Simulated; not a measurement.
# LiNbO3: gaps at several levels of theory

How do gap and band edges of LiNbO3 move from rung to rung, and at what price?

Computed with an electronic-structure code (DFT PBEsol, scalar-relativistic, plane waves, PAW, unless a step's input says otherwise).

That is the level of the relaxation; later steps name their own.

1 further run of the same task is left out (set aside as unsound or not needed).

**1. The structure to begin with**

It takes space group R3c (No. 161, trigonal). The conventional cell has a = 5.135 Å, b = 5.135 Å, c = 13.825 Å, α = 90.00°, β = 90.00°, γ = 120.00°. Around Li (site symmetry 3) lie 6 O at 2.05 to 2.24 Å. Nb (site symmetry 3) has 6 O at 1.88 to 2.12 Å as nearest neighbours. O (site symmetry 1) is surrounded by 2 Nb at 1.88 to 2.12 Å and 2 Li at 2.05 to 2.24 Å.

Coordinates:

```
Li Nb O
1.0
     2.56727    1.48221    4.60840
    -2.56727    1.48221    4.60840
     0.00000   -2.96443    4.60840
Li Nb O
2 2 6
Direct
  0.28174 0.28174 0.28174
  0.78174 0.78174 0.78174
  0.99933 0.99933 0.99933
  0.49933 0.49933 0.49933
  0.11030 0.36090 0.71955
  0.71955 0.11030 0.36090
  0.36090 0.71955 0.11030
  0.21955 0.86090 0.61030
  0.86090 0.61030 0.21955
  0.61030 0.21955 0.86090
```

It is the result of an earlier relaxation at this level (volume 10.52 Å³/atom; gap on the mesh: 3.52 eV).

**2. Band edges over the whole zone**

The input, input.yaml:

```yaml
crystal:
  lattice:
    - [2.5672689848, 1.4822134394, 4.6084020502]
    - [-2.5672689848, 1.4822134394, 4.6084020502]
    - [0.0, -2.9644268789, 4.6084020502]
  atoms:
    - { symbol: Li, position: [0.2817360654, 0.2817360654, 0.2817360654] }
    - { symbol: Li, position: [0.7817360654, 0.7817360654, 0.7817360654] }
    - { symbol: Nb, position: [-0.0006682943, -0.0006682943, -0.0006682943] }
    - { symbol: Nb, position: [0.4993317057, 0.4993317057, 0.4993317057] }
    - { symbol: O, position: [0.1102964837, 0.3609033621, 0.7195473831] }
    - { symbol: O, position: [0.7195473831, 0.1102964837, 0.3609033621] }
    - { symbol: O, position: [0.3609033621, 0.7195473831, 0.1102964837] }
    - { symbol: O, position: [0.2195473831, 0.8609033621, 0.6102964837] }
    - { symbol: O, position: [0.8609033621, 0.6102964837, 0.2195473831] }
    - { symbol: O, position: [0.6102964837, 0.2195473831, 0.8609033621] }
basis:
  ecutwfc: 420
kpoints:
  mp_grid: { grid: [6, 6, 6] }
  band_path: { path: [VBM, CBM], npoints: 2 }
hamiltonian:
  xc: pbesol
scf:
  occupations: { method: gaussian, width: 0.02 }
output:
  forces: true
  stress: true
  eigenvalues: true
```

Command:

```sh
dft run input.yaml --threads 2 --pin off --max-ram 5120MiB --backend cpu --events-out ev --progress --plain --runs-dir out
```

Log, shortened:

```text
Warning: RAYON_NUM_THREADS=2 ignored (pool sized by the plan → 2); use --threads N
[...]
Pseudopotentials: kind: paw
Pseudopotential: Li, paw, valence charge 3, recommended cutoff 420 eV (normal), Li.paw
Pseudopotential: Nb, paw, valence charge 13, recommended cutoff 420 eV (normal), Nb.paw
Pseudopotential: O, paw, valence charge 6, recommended cutoff 420 eV (normal), O.paw
Functional definition: PBEsol
[...]
Crystal: 10 atoms, lattice volume = 105.216 Å³
Basis set: ecut = 420 eV, 2079 PW (Γ), exchange–correlation on 80×80×80 points (8 copies of the dense FFT grid, shifted against one another)
Bands: 44, of which v1, the nominal top of the filled ones, is band 34 counted from 1 (33 counted from 0)
[...]
E sigma→0 (E₀):  -12772.881844 eV
Fermi energy:    9.022909 eV
[...]
--- Forces (eV/Å), atoms counted from 1 ---
  atom   1  Li     0.00000000     0.00000000    -0.00070345
  atom   2  Li     0.00000000     0.00000000    -0.00070345
  atom   3  Nb     0.00000000    -0.00000000     0.00095756
  atom   4  Nb    -0.00000000    -0.00000000     0.00095756
  atom   5  O     -0.00034651    -0.00065573    -0.00009013
  atom   6  O      0.00074113     0.00002778    -0.00009013
  atom   7  O     -0.00039462     0.00062795    -0.00009013
  atom   8  O      0.00039462     0.00062795    -0.00009013
[...]
--- Stress (GPa, compression-positive) ---
       -0.005725      -0.000000      -0.000000
       -0.000000      -0.005725      -0.000000
        0.000000      -0.000000      -0.005117
  P = ⅓ Tr σ = -0.0055 GPa (-0.055 kbar)
--- Band table (eV; the first three rows and the last of 32) ---
[...]
```

Wall time 44 s (2 threads of Intel Xeon at 2.70GHz, shared host); peak memory 0.45 GiB.

**3. The run at PBEsol**

input.yaml: that of step 2 with these lines changed.

```diff
@@ -20,3 +20,15 @@
   mp_grid: { grid: [6, 6, 6] }
-  band_path: { path: [VBM, CBM], npoints: 2 }
+  band_path:
+    path:
+      - [0.0, 0.0, 0.0]
+      - [-0.5, -0.5, -0.5]
+      - [-0.5, -0.2356317892, -0.7643682108]
+      - [-0.2356317892, 0.2356317892, -0.5]
+      - [0.0, 0.0, -0.5]
+      - [0.0, 0.3678158946, -0.3678158946]
+      - [-0.3678158946, 0.0, -0.6321841054]
+      - [-0.5, 0.0, -0.5]
+      - [0.135417, 0.135417, 0.145833]
+      - [-0.088542, -0.088542, 0.026042]
+    npoints: 1
 hamiltonian:
@@ -25,2 +37,3 @@
   occupations: { method: gaussian, width: 0.02 }
+  n_extra_bands: 8
 output:
@@ -29 +42,5 @@
   eigenvalues: true
+  write_density: true
+  write_potential: true
+  elf: true
+  volumetric_format: npy
```

Command:

```sh
dft run input.yaml --threads 2 --pin off --max-ram 5120MiB --backend cpu --events-out ev --progress --plain --runs-dir out
```

Log:

```text
Warning: RAYON_NUM_THREADS=2 ignored (pool sized by the plan → 2); use --threads N
scf.n_extra_bands = 8 over 34 filled bands (N_el = 68.0): the run solves 42 bands
Engine: dft, x86_64-unknown-linux-gnu
Pseudopotentials: kind: paw
Pseudopotential: Li, paw, valence charge 3, recommended cutoff 420 eV (normal), Li.paw
Pseudopotential: Nb, paw, valence charge 13, recommended cutoff 420 eV (normal), Nb.paw
Pseudopotential: O, paw, valence charge 6, recommended cutoff 420 eV (normal), O.paw
Functional definition: PBEsol
  exchange = pbesol_x
  correlation = pbesol_c
Crystal: 10 atoms, lattice volume = 105.216 Å³
Basis set: ecut = 420 eV, 2079 PW (Γ), exchange–correlation on 80×80×80 points (8 copies of the dense FFT grid, shifted against one another)
Bands: 42, of which v1, the nominal top of the filled ones, is band 34 counted from 1 (33 counted from 0)
Symmetry: 6 space group operations
Space group: R3c (ITA 161), of the structure as read, at distance tolerance 4.7e-5 Å
k-points: 32 of 216 (time reversal used)
Non-local potential: Li, projectors of the file, l = 0: 3, l = 1: 2, l = 2: 1
Non-local potential: Nb, projectors of the file, l = 0: 3, l = 1: 2, l = 2: 2, l = 3: 1
Non-local potential: O, projectors of the file, l = 0: 2, l = 1: 2, l = 2: 1
PAW form: soft (Blöchl's): semilocal exchange-correlation on the pseudo side does not see the compensation charge
PAW frozen core: Nb, regenerated for the run's functional, and the local potential with it (the file was generated under x = pbe(κ = 0.804, μ = 0.2195149727645171), c = pbe(β = 0.06672455060314922))
PAW frozen core: O, regenerated for the run's functional, and the local potential with it (the file was generated under x = pbe(κ = 0.804, μ = 0.2195149727645171), c = pbe(β = 0.06672455060314922))
PAW one-centre angular grid: Li, 110 points (default); XC on 64 Gauss nodes
PAW one-centre angular grid: Nb, 590 points (default); XC on 64 Gauss nodes
PAW one-centre angular grid: O, 110 points (default); XC on 64 Gauss nodes
Initial density: superposition of atomic densities (neutral atoms: chi_scale 0, normalization atom), corrected by the library's trained network
Initial wavefunctions: pseudopotential atomic-orbital guess
Functional: x = pbesol(κ = 0.804, μ = 0.12345679012345678), c = pbesol(β = 0.046)
SCF iter   1: F=—  HF=-12772.942285 eV  |F-HF|=—  |Δ(HF+E_count)|=         —  Δρ=1.73e-2  dr2=2.68e-1  ethr=1.77e-3  ⟨swp⟩=6.6  Hψ=5670  notcnv=0  defer=1
preconditioner: auto → Resta (q_TF=auto, 2.537 Å⁻¹)  ε∞=6.3  [insulator: Δε(μ)=3.337 eV  Ē_g=10.860 eV  σ=0.020 eV  W_gap=1.00  n_scr=26 (ndim 8)  ℏωp=25.1 eV  f_vac=0.018  D(μ)=0.00/eV (n_scr^D=0)  ε∞_Penn≈6.3]
SCF iter   2: F=—  HF=-12772.886771 eV  |F-HF|=—  |Δ(HF+E_count)|=   5.55e-2  Δρ=5.04e-3  dr2=2.52e-2  ethr=3.93e-4  ⟨swp⟩=2.0  Hψ=2353  notcnv=0  defer=64
SCF iter   3: F=—  HF=-12772.882045 eV  |F-HF|=—  |Δ(HF+E_count)|=   4.73e-3  Δρ=1.60e-3  dr2=2.33e-3  ethr=3.71e-5  ⟨swp⟩=2.0  Hψ=2052  notcnv=0  defer=64
SCF iter   4: F=—  HF=-12772.881827 eV  |F-HF|=—  |Δ(HF+E_count)|=   2.17e-4  Δρ=3.17e-4  dr2=9.36e-5  ethr=3.43e-6  ⟨swp⟩=2.0  Hψ=2496  notcnv=0  defer=64
SCF iter   5: F=—  HF=-12772.881846 eV  |F-HF|=—  |Δ(HF+E_count)|=   1.86e-5  Δρ=8.39e-5  dr2=1.17e-5  ethr=1.38e-7  ⟨swp⟩=3.0  Hψ=2725  notcnv=0  defer=64
SCF iter   6: F=—  HF=-12772.881844 eV  |F-HF|=—  |Δ(HF+E_count)|=   1.86e-6  Δρ=2.42e-5  dr2=8.18e-7  ethr=1.73e-8  ⟨swp⟩=2.8  Hψ=2291  notcnv=0  defer=64
SCF iter   7: F=-12772.881844 eV  HF=-12772.881844 eV  |F-HF|=3.83e-9  |Δ(HF+E_count)|=   2.16e-7  Δρ=3.38e-6  dr2=1.36e-8  ethr=1.47e-10  ⟨swp⟩=13.5  Hψ=9209  notcnv=0
SCF 1 converged in 7 iterations: F = -12772.881844 eV  dr2 = 1.36e-8
NSCF: frozen V_eff on 10 k-points
SCF converged after 7 iterations
Free energy (F): -12772.881844 eV
Harris-Foulkes:  -12772.881844 eV  (|F-HF|=3.83e-9)
Internal energy: -12772.881844 eV  (E = F + TS)
E sigma→0 (E₀):  -12772.881844 eV
Fermi energy:    9.022908 eV
--- Per-component energies (eV) ---
  E_band       = -518.456500
  E_kinetic    = 1883.315943
  E_local      = -4252.222674  (includes V_loc(G=0)·N_el)
  E_nonlocal   = 455.614921
  E_hartree    = 1430.711315
  E_xc         = -808.822207
  E_vxc        = -1015.302059  (∫ρ·V_xc dr)
  E_paw        = -6985.538048  (= ΣΔE_a)
  E_vpaw       = -451.299341  (= ΣTr[D̂ρ^β])
  E_aug_tail   = 0.014726  (compensation charges beyond the density's cutoff)
  E_ewald      = -4496.544966
  E_core_change = 0.589145  (= ΣΔE_core)
  E_smearing   = -0.000000  (= −TS)
  E_closure    = -0.000000  (closes the sum)
  Σ components = -12772.881844   (vs F -12772.881844, Δ=0.00e0)
--- Forces (eV/Å), atoms counted from 1 ---
  atom   1  Li    -0.00000000     0.00000000    -0.00070831
  atom   2  Li     0.00000000     0.00000000    -0.00070831
  atom   3  Nb     0.00000000    -0.00000000     0.00096110
  atom   4  Nb    -0.00000000    -0.00000000     0.00096110
  atom   5  O     -0.00034703    -0.00065991    -0.00009220
  atom   6  O      0.00074501     0.00002942    -0.00009220
  atom   7  O     -0.00039799     0.00063049    -0.00009220
  atom   8  O      0.00039799     0.00063049    -0.00009220
  atom   9  O      0.00034703    -0.00065991    -0.00009220
  atom  10  O     -0.00074501     0.00002942    -0.00009220
  max |Σ_I F_I| component: 4.76e-5 eV/Å
--- Stress (GPa, compression-positive) ---
       -0.005742      -0.000000      -0.000000
       -0.000000      -0.005742      -0.000000
       -0.000000      -0.000000      -0.005126
  P = ⅓ Tr σ = -0.0055 GPa (-0.055 kbar)
--- Band table (eV; the first three rows and the last of 32) ---
  k-point 0: bands = ["-46.7246", "-46.7086", "-34.5731", "-34.5700", "-23.1065", "-23.1065", "-23.0271", "-22.9393", "-22.9393", "-22.8296", "-9.6580", "-8.9732", "-8.9732", "-8.0146", "-7.7984", "-7.7984", "2.7578", "2.7578", "2.9291", "3.0142", "3.0142", "3.9555", "5.1386", "5.1912", "5.1912", "5.9881", "6.4088", "6.4088", "6.5910", "6.5910", "6.5987", "6.7648", "7.2492", "7.2492", "10.7836", "10.7836", "11.2359", "12.4142", "12.4142", "12.6657", "14.4794", "15.0520"]
  k-point 1: bands = ["-46.7236", "-46.7096", "-34.5730", "-34.5703", "-23.0973", "-23.0959", "-23.0137", "-22.9522", "-22.9511", "-22.8428", "-9.5450", "-8.9100", "-8.9071", "-8.0934", "-7.9112", "-7.8909", "2.6898", "2.7900", "3.0858", "3.2767", "3.2950", "4.0112", "4.8207", "4.9154", "5.0001", "5.9752", "6.1530", "6.4311", "6.4465", "6.7366", "6.7808", "6.8493", "7.1087", "7.1708", "10.8457", "10.8497", "11.2560", "12.3687", "12.5651", "12.5847", "14.8188", "14.9989"]
  k-point 2: bands = ["-46.7206", "-46.7125", "-34.5725", "-34.5709", "-23.0705", "-23.0666", "-22.9864", "-22.9832", "-22.9771", "-22.8788", "-9.2337", "-8.7405", "-8.7250", "-8.3380", "-8.1768", "-8.1270", "2.8393", "3.0040", "3.3641", "3.7847", "3.8480", "4.1178", "4.1295", "4.5098", "4.7430", "5.4284", "5.7886", "6.0983", "6.6821", "6.7610", "6.7850", "6.9177", "7.0419", "7.1794", "10.9095", "11.1249", "11.6253", "11.9966", "12.4728", "12.5009", "15.1442", "15.4699"]
  k-point 31: bands = ["-46.7166", "-46.7166", "-34.5716", "-34.5716", "-23.0245", "-23.0245", "-23.0245", "-23.0245", "-22.9319", "-22.9319", "-8.8822", "-8.8822", "-8.4180", "-8.4180", "-8.4180", "-8.4180", "3.7171", "3.7171", "3.7171", "3.7171", "3.9241", "3.9241", "4.5618", "4.5618", "4.5618", "4.5618", "4.9898", "4.9898", "6.6261", "6.6261", "6.9472", "6.9472", "6.9472", "6.9472", "11.8941", "11.8941", "12.1065", "12.1065", "12.1065", "12.1065", "15.9883", "15.9883"]
```

Wall time 13 s (2 threads of Intel Xeon at 2.70GHz, shared host); peak memory 0.45 GiB.

Levels at named points, in eV from the top of the last band filled by count:

```csv
point,band 32,band 33,band 34,band 35,band 36,band 37
Γ,-0.50,-0.01,-0.01,3.52,3.52,3.97
T,-0.32,-0.32,-0.32,4.63,4.63,4.84
H_2,-0.58,-0.27,-0.27,3.88,3.88,4.72
H_0,-0.58,-0.27,-0.27,3.88,3.88,4.72
L,-0.30,-0.22,-0.22,3.89,3.89,4.71
S_0,-0.49,-0.41,-0.11,3.52,4.05,4.67
S_2,-0.49,-0.41,-0.11,3.52,4.05,4.67
F,-0.66,-0.46,-0.21,3.60,4.11,4.61
top*,-0.45,0.00,0.00,3.66,3.69,4.03
bottom*,-0.44,-0.08,-0.08,3.50,3.66,3.96
```

* Points where the relaxation's level has its edges, typed into the path; another level's edges can lie beside them.

**4. Levels with r2SCAN**

input.yaml: that of step 3 with these lines changed.

```diff
@@ -17,3 +17,3 @@
 basis:
-  ecutwfc: 420
+  ecutwfc: 500
 kpoints:
@@ -34,3 +34,3 @@
 hamiltonian:
-  xc: pbesol
+  xc: r2scan
 scf:
@@ -42,5 +42 @@
   eigenvalues: true
-  write_density: true
-  write_potential: true
-  elf: true
-  volumetric_format: npy
```

Command:

```sh
dft run input.yaml --threads 2 --pin off --max-ram 5120MiB --backend cpu --events-out ev --progress --plain --runs-dir out
```

Log:

```text
Warning: RAYON_NUM_THREADS=2 ignored (pool sized by the plan → 2); use --threads N
scf.n_extra_bands = 8 over 34 filled bands (N_el = 68.0): the run solves 42 bands
Engine: dft, x86_64-unknown-linux-gnu
Pseudopotentials: kind: paw
Pseudopotential: Li, paw, valence charge 3, recommended cutoff 500 eV (meta_gga), Li.paw
Pseudopotential: Nb, paw, valence charge 13, recommended cutoff 500 eV (meta_gga), Nb.paw
Pseudopotential: O, paw, valence charge 6, recommended cutoff 500 eV (meta_gga), O.paw
Functional definition: r2SCAN
  parameter k0 = 0.174
  parameter k1 = 0.065
  parameter a1 = 4.9479
  exchange = r2scan_x(k0 = k0, k1 = k1, a1 = a1)
  correlation = r2scan_c
Crystal: 10 atoms, lattice volume = 105.216 Å³
Basis set: ecut = 500 eV, 2663 PW (Γ), exchange–correlation on 160×160×160 points (64 copies of the dense FFT grid, shifted against one another)
Bands: 42, of which v1, the nominal top of the filled ones, is band 34 counted from 1 (33 counted from 0)
Symmetry: 6 space group operations
Space group: R3c (ITA 161), of the structure as read, at distance tolerance 4.7e-5 Å
k-points: 32 of 216 (time reversal used)
Non-local potential: Li, projectors of the file, l = 0: 3, l = 1: 2, l = 2: 1
Non-local potential: Nb, projectors of the file, l = 0: 3, l = 1: 2, l = 2: 2, l = 3: 1
Non-local potential: O, projectors of the file, l = 0: 2, l = 1: 2, l = 2: 1
PAW form: soft (Blöchl's): semilocal exchange-correlation on the pseudo side does not see the compensation charge
PAW frozen core: Nb, regenerated for the run's functional (the file was generated under x = pbe(κ = 0.804, μ = 0.2195149727645171), c = pbe(β = 0.06672455060314922))
PAW frozen core: O, regenerated for the run's functional (the file was generated under x = pbe(κ = 0.804, μ = 0.2195149727645171), c = pbe(β = 0.06672455060314922))
PAW one-centre angular grid: Li, 302 points (default); XC on 327 of its mesh's 2665 points in the sphere
PAW one-centre angular grid: Nb, 590 points (default); XC on 160 Gauss nodes
PAW one-centre angular grid: O, 302 points (default); XC on 160 Gauss nodes
Initial density: superposition of atomic densities (neutral atoms: chi_scale 0, normalization atom), corrected by the library's trained network
Initial wavefunctions: pseudopotential atomic-orbital guess
Functional: x = r2scan, c = r2scan; τ floored in thin density (d = 2e-4 eV/Å³)
SCF iter   1: F=—  HF=-12961.346959 eV  |F-HF|=—  |Δ(HF+E_count)|=         —  Δρ=1.67e-2  dr2=4.11e-1  dr2_τ=5.92e-1  ethr=1.77e-3  ⟨swp⟩=6.2  Hψ=5394  notcnv=0
preconditioner: auto → Resta (q_TF=auto, 2.537 Å⁻¹)  ε∞=5.4  [insulator: Δε(μ)=4.341 eV  Ē_g=12.021 eV  σ=0.020 eV  W_gap=1.00  n_scr=26 (ndim 8)  ℏωp=25.1 eV  f_vac=0.018  D(μ)=0.00/eV (n_scr^D=0)  ε∞_Penn≈5.4]
SCF iter   2: F=—  HF=-12961.388663 eV  |F-HF|=—  |Δ(HF+E_count)|=   4.17e-2  Δρ=7.34e-3  dr2=1.92e-2  dr2_τ=2.28e-2  ethr=6.04e-4  ⟨swp⟩=2.6  Hψ=2497  notcnv=0  defer=64
SCF iter   3: F=—  HF=-12961.387652 eV  |F-HF|=—  |Δ(HF+E_count)|=   1.01e-3  Δρ=3.04e-3  dr2=5.15e-3  dr2_τ=5.59e-4  ethr=2.83e-5  ⟨swp⟩=2.0  Hψ=2240  notcnv=0  defer=64
SCF iter   4: F=—  HF=-12961.387420 eV  |F-HF|=—  |Δ(HF+E_count)|=   2.32e-4  Δρ=1.34e-3  dr2=8.84e-4  dr2_τ=1.03e-4  ethr=7.57e-6  ⟨swp⟩=2.0  Hψ=1472  notcnv=0  defer=64
SCF iter   5: F=—  HF=-12961.387402 eV  |F-HF|=—  |Δ(HF+E_count)|=   1.81e-5  Δρ=2.85e-4  dr2=7.19e-5  dr2_τ=3.58e-6  ethr=1.30e-6  ⟨swp⟩=2.0  Hψ=2240  notcnv=0  defer=64
SCF iter   6: F=—  HF=-12961.387391 eV  |F-HF|=—  |Δ(HF+E_count)|=   1.10e-5  Δρ=3.22e-5  dr2=6.69e-7  dr2_τ=1.31e-7  ethr=1.06e-7  ⟨swp⟩=2.8  Hψ=2469  notcnv=0  defer=64
SCF iter   7: F=-12961.387391 eV  HF=-12961.387391 eV  |F-HF|=1.51e-9  |Δ(HF+E_count)|=   1.71e-7  Δρ=4.84e-6  dr2=2.28e-8  dr2_τ=1.66e-9  ethr=1.47e-10  ⟨swp⟩=10.7  Hψ=6046  notcnv=0
SCF 1 converged in 7 iterations: F = -12961.387391 eV  dr2 = 2.28e-8
NSCF: frozen V_eff on 10 k-points
SCF converged after 7 iterations
Free energy (F): -12961.387391 eV
Harris-Foulkes:  -12961.387391 eV  (|F-HF|=1.51e-9)
Internal energy: -12961.387391 eV  (E = F + TS)
E sigma→0 (E₀):  -12961.387391 eV
Fermi energy:    8.985668 eV
--- Per-component energies (eV) ---
  E_band       = -577.245007
  E_kinetic    = 1892.660279
  E_local      = -4253.836628  (includes V_loc(G=0)·N_el)
  E_nonlocal   = 444.684057
  E_hartree    = 1437.195638
  E_xc         = -804.559850
  E_vxc        = -1142.671665  (∫ρ·V_xc dr)
  E_paw        = -7180.415512  (= ΣΔE_a)
  E_vpaw       = -465.104958  (= ΣTr[D̂ρ^β])
  E_aug_tail   = 0.006099  (compensation charges beyond the density's cutoff)
  E_vtau       = 72.621570  (kinetic-family band-sum trace: ∫τ·v_τ [+ j·A + Jᵃ·Aᵃ] dr)
  E_ewald      = -4496.544966
  E_core_change = -0.576507  (= ΣΔE_core)
  E_smearing   = -0.000000  (= −TS)
  E_closure    = -0.000000  (closes the sum)
  Σ components = -12961.387391   (vs F -12961.387391, Δ=0.00e0)
--- Forces (eV/Å), atoms counted from 1 ---
  atom   1  Li     0.00000000     0.00000000    -0.00119017
  atom   2  Li     0.00000000     0.00000000    -0.00119017
  atom   3  Nb     0.00000000    -0.00000000     0.11361048
  atom   4  Nb    -0.00000000    -0.00000000     0.11361048
  atom   5  O     -0.07432214    -0.02056083    -0.03747746
  atom   6  O      0.05496727    -0.05408445    -0.03747746
  atom   7  O      0.01935487     0.07464528    -0.03747746
  atom   8  O     -0.01935487     0.07464528    -0.03747746
  atom   9  O      0.07432214    -0.02056083    -0.03747746
  atom  10  O     -0.05496727    -0.05408445    -0.03747746
  max |Σ_I F_I| component: 2.41e-5 eV/Å
--- Stress (GPa, compression-positive) ---
        1.149961      -0.000000      -0.000000
       -0.000000       1.149961      -0.000000
       -0.000000      -0.000000       1.422218
  P = ⅓ Tr σ = 1.2407 GPa (12.407 kbar)
--- Band table (eV; the first three rows and the last of 32) ---
  k-point 0: bands = ["-48.8493", "-48.8319", "-36.6983", "-36.6955", "-24.4425", "-24.4425", "-24.3657", "-24.2571", "-24.2571", "-24.1498", "-10.9746", "-10.3400", "-10.3400", "-9.3625", "-9.1501", "-9.1501", "2.4042", "2.4042", "2.6891", "2.7515", "2.7515", "3.7174", "4.8829", "4.9388", "4.9388", "5.7193", "6.1462", "6.1462", "6.3095", "6.3095", "6.3501", "6.4968", "6.9833", "6.9833", "10.9750", "10.9750", "11.4197", "12.5870", "12.5870", "12.8332", "15.1061", "15.2323"]
  k-point 1: bands = ["-48.8481", "-48.8331", "-36.6981", "-36.6957", "-24.4324", "-24.4308", "-24.3508", "-24.2716", "-24.2703", "-24.1641", "-10.8624", "-10.2749", "-10.2725", "-9.4413", "-9.2607", "-9.2426", "2.3650", "2.4622", "2.8468", "2.9941", "3.0127", "3.7643", "4.5476", "4.6669", "4.7338", "5.7115", "5.8936", "6.1604", "6.1902", "6.4708", "6.5061", "6.5787", "6.8490", "6.9094", "11.0296", "11.0407", "11.4397", "12.5443", "12.7474", "12.7615", "15.1992", "15.3066"]
  k-point 2: bands = ["-48.8449", "-48.8362", "-36.6977", "-36.6962", "-24.4028", "-24.3983", "-24.3110", "-24.3096", "-24.3054", "-24.2033", "-10.5542", "-10.0987", "-10.0865", "-9.6811", "-9.5272", "-9.4802", "2.5299", "2.7024", "3.1232", "3.5196", "3.5614", "3.8304", "3.8385", "4.2534", "4.4729", "5.1761", "5.5246", "5.8419", "6.4172", "6.4970", "6.5130", "6.6497", "6.7839", "6.9167", "11.0903", "11.3117", "11.8095", "12.1788", "12.6619", "12.6905", "15.3993", "15.7667"]
  k-point 31: bands = ["-48.8406", "-48.8406", "-36.6969", "-36.6969", "-24.3517", "-24.3517", "-24.3517", "-24.3517", "-24.2616", "-24.2616", "-10.2082", "-10.2082", "-9.7748", "-9.7748", "-9.7748", "-9.7748", "3.4198", "3.4198", "3.4198", "3.4198", "3.6892", "3.6892", "4.2929", "4.2929", "4.2929", "4.2929", "4.7309", "4.7309", "6.3623", "6.3623", "6.6841", "6.6841", "6.6841", "6.6841", "12.0858", "12.0858", "12.2800", "12.2800", "12.2800", "12.2800", "16.2530", "16.2530"]
```

It took 25 s on 2 threads of Intel Xeon at 2.70GHz, shared host; peak memory 0.67 GiB.

Levels at named points, in eV from the top of the last band filled by count:

```csv
point,band 32,band 33,band 34,band 35,band 36,band 37
Γ,-0.50,-0.01,-0.01,3.98,3.98,4.42
T,-0.31,-0.31,-0.31,5.09,5.09,5.28
H_2,-0.58,-0.26,-0.26,4.32,4.32,5.17
H_0,-0.58,-0.26,-0.26,4.32,4.32,5.17
L,-0.30,-0.21,-0.21,4.33,4.33,5.16
S_0,-0.49,-0.40,-0.10,3.97,4.51,5.11
S_2,-0.49,-0.40,-0.10,3.97,4.51,5.11
F,-0.67,-0.48,-0.19,4.06,4.57,5.05
top*,-0.45,0.00,0.00,4.11,4.14,4.48
bottom*,-0.45,-0.08,-0.07,3.95,4.11,4.41
```

* Points where the relaxation's level has its edges, typed into the path; another level's edges can lie beside them.

[end of part 1 of 2]
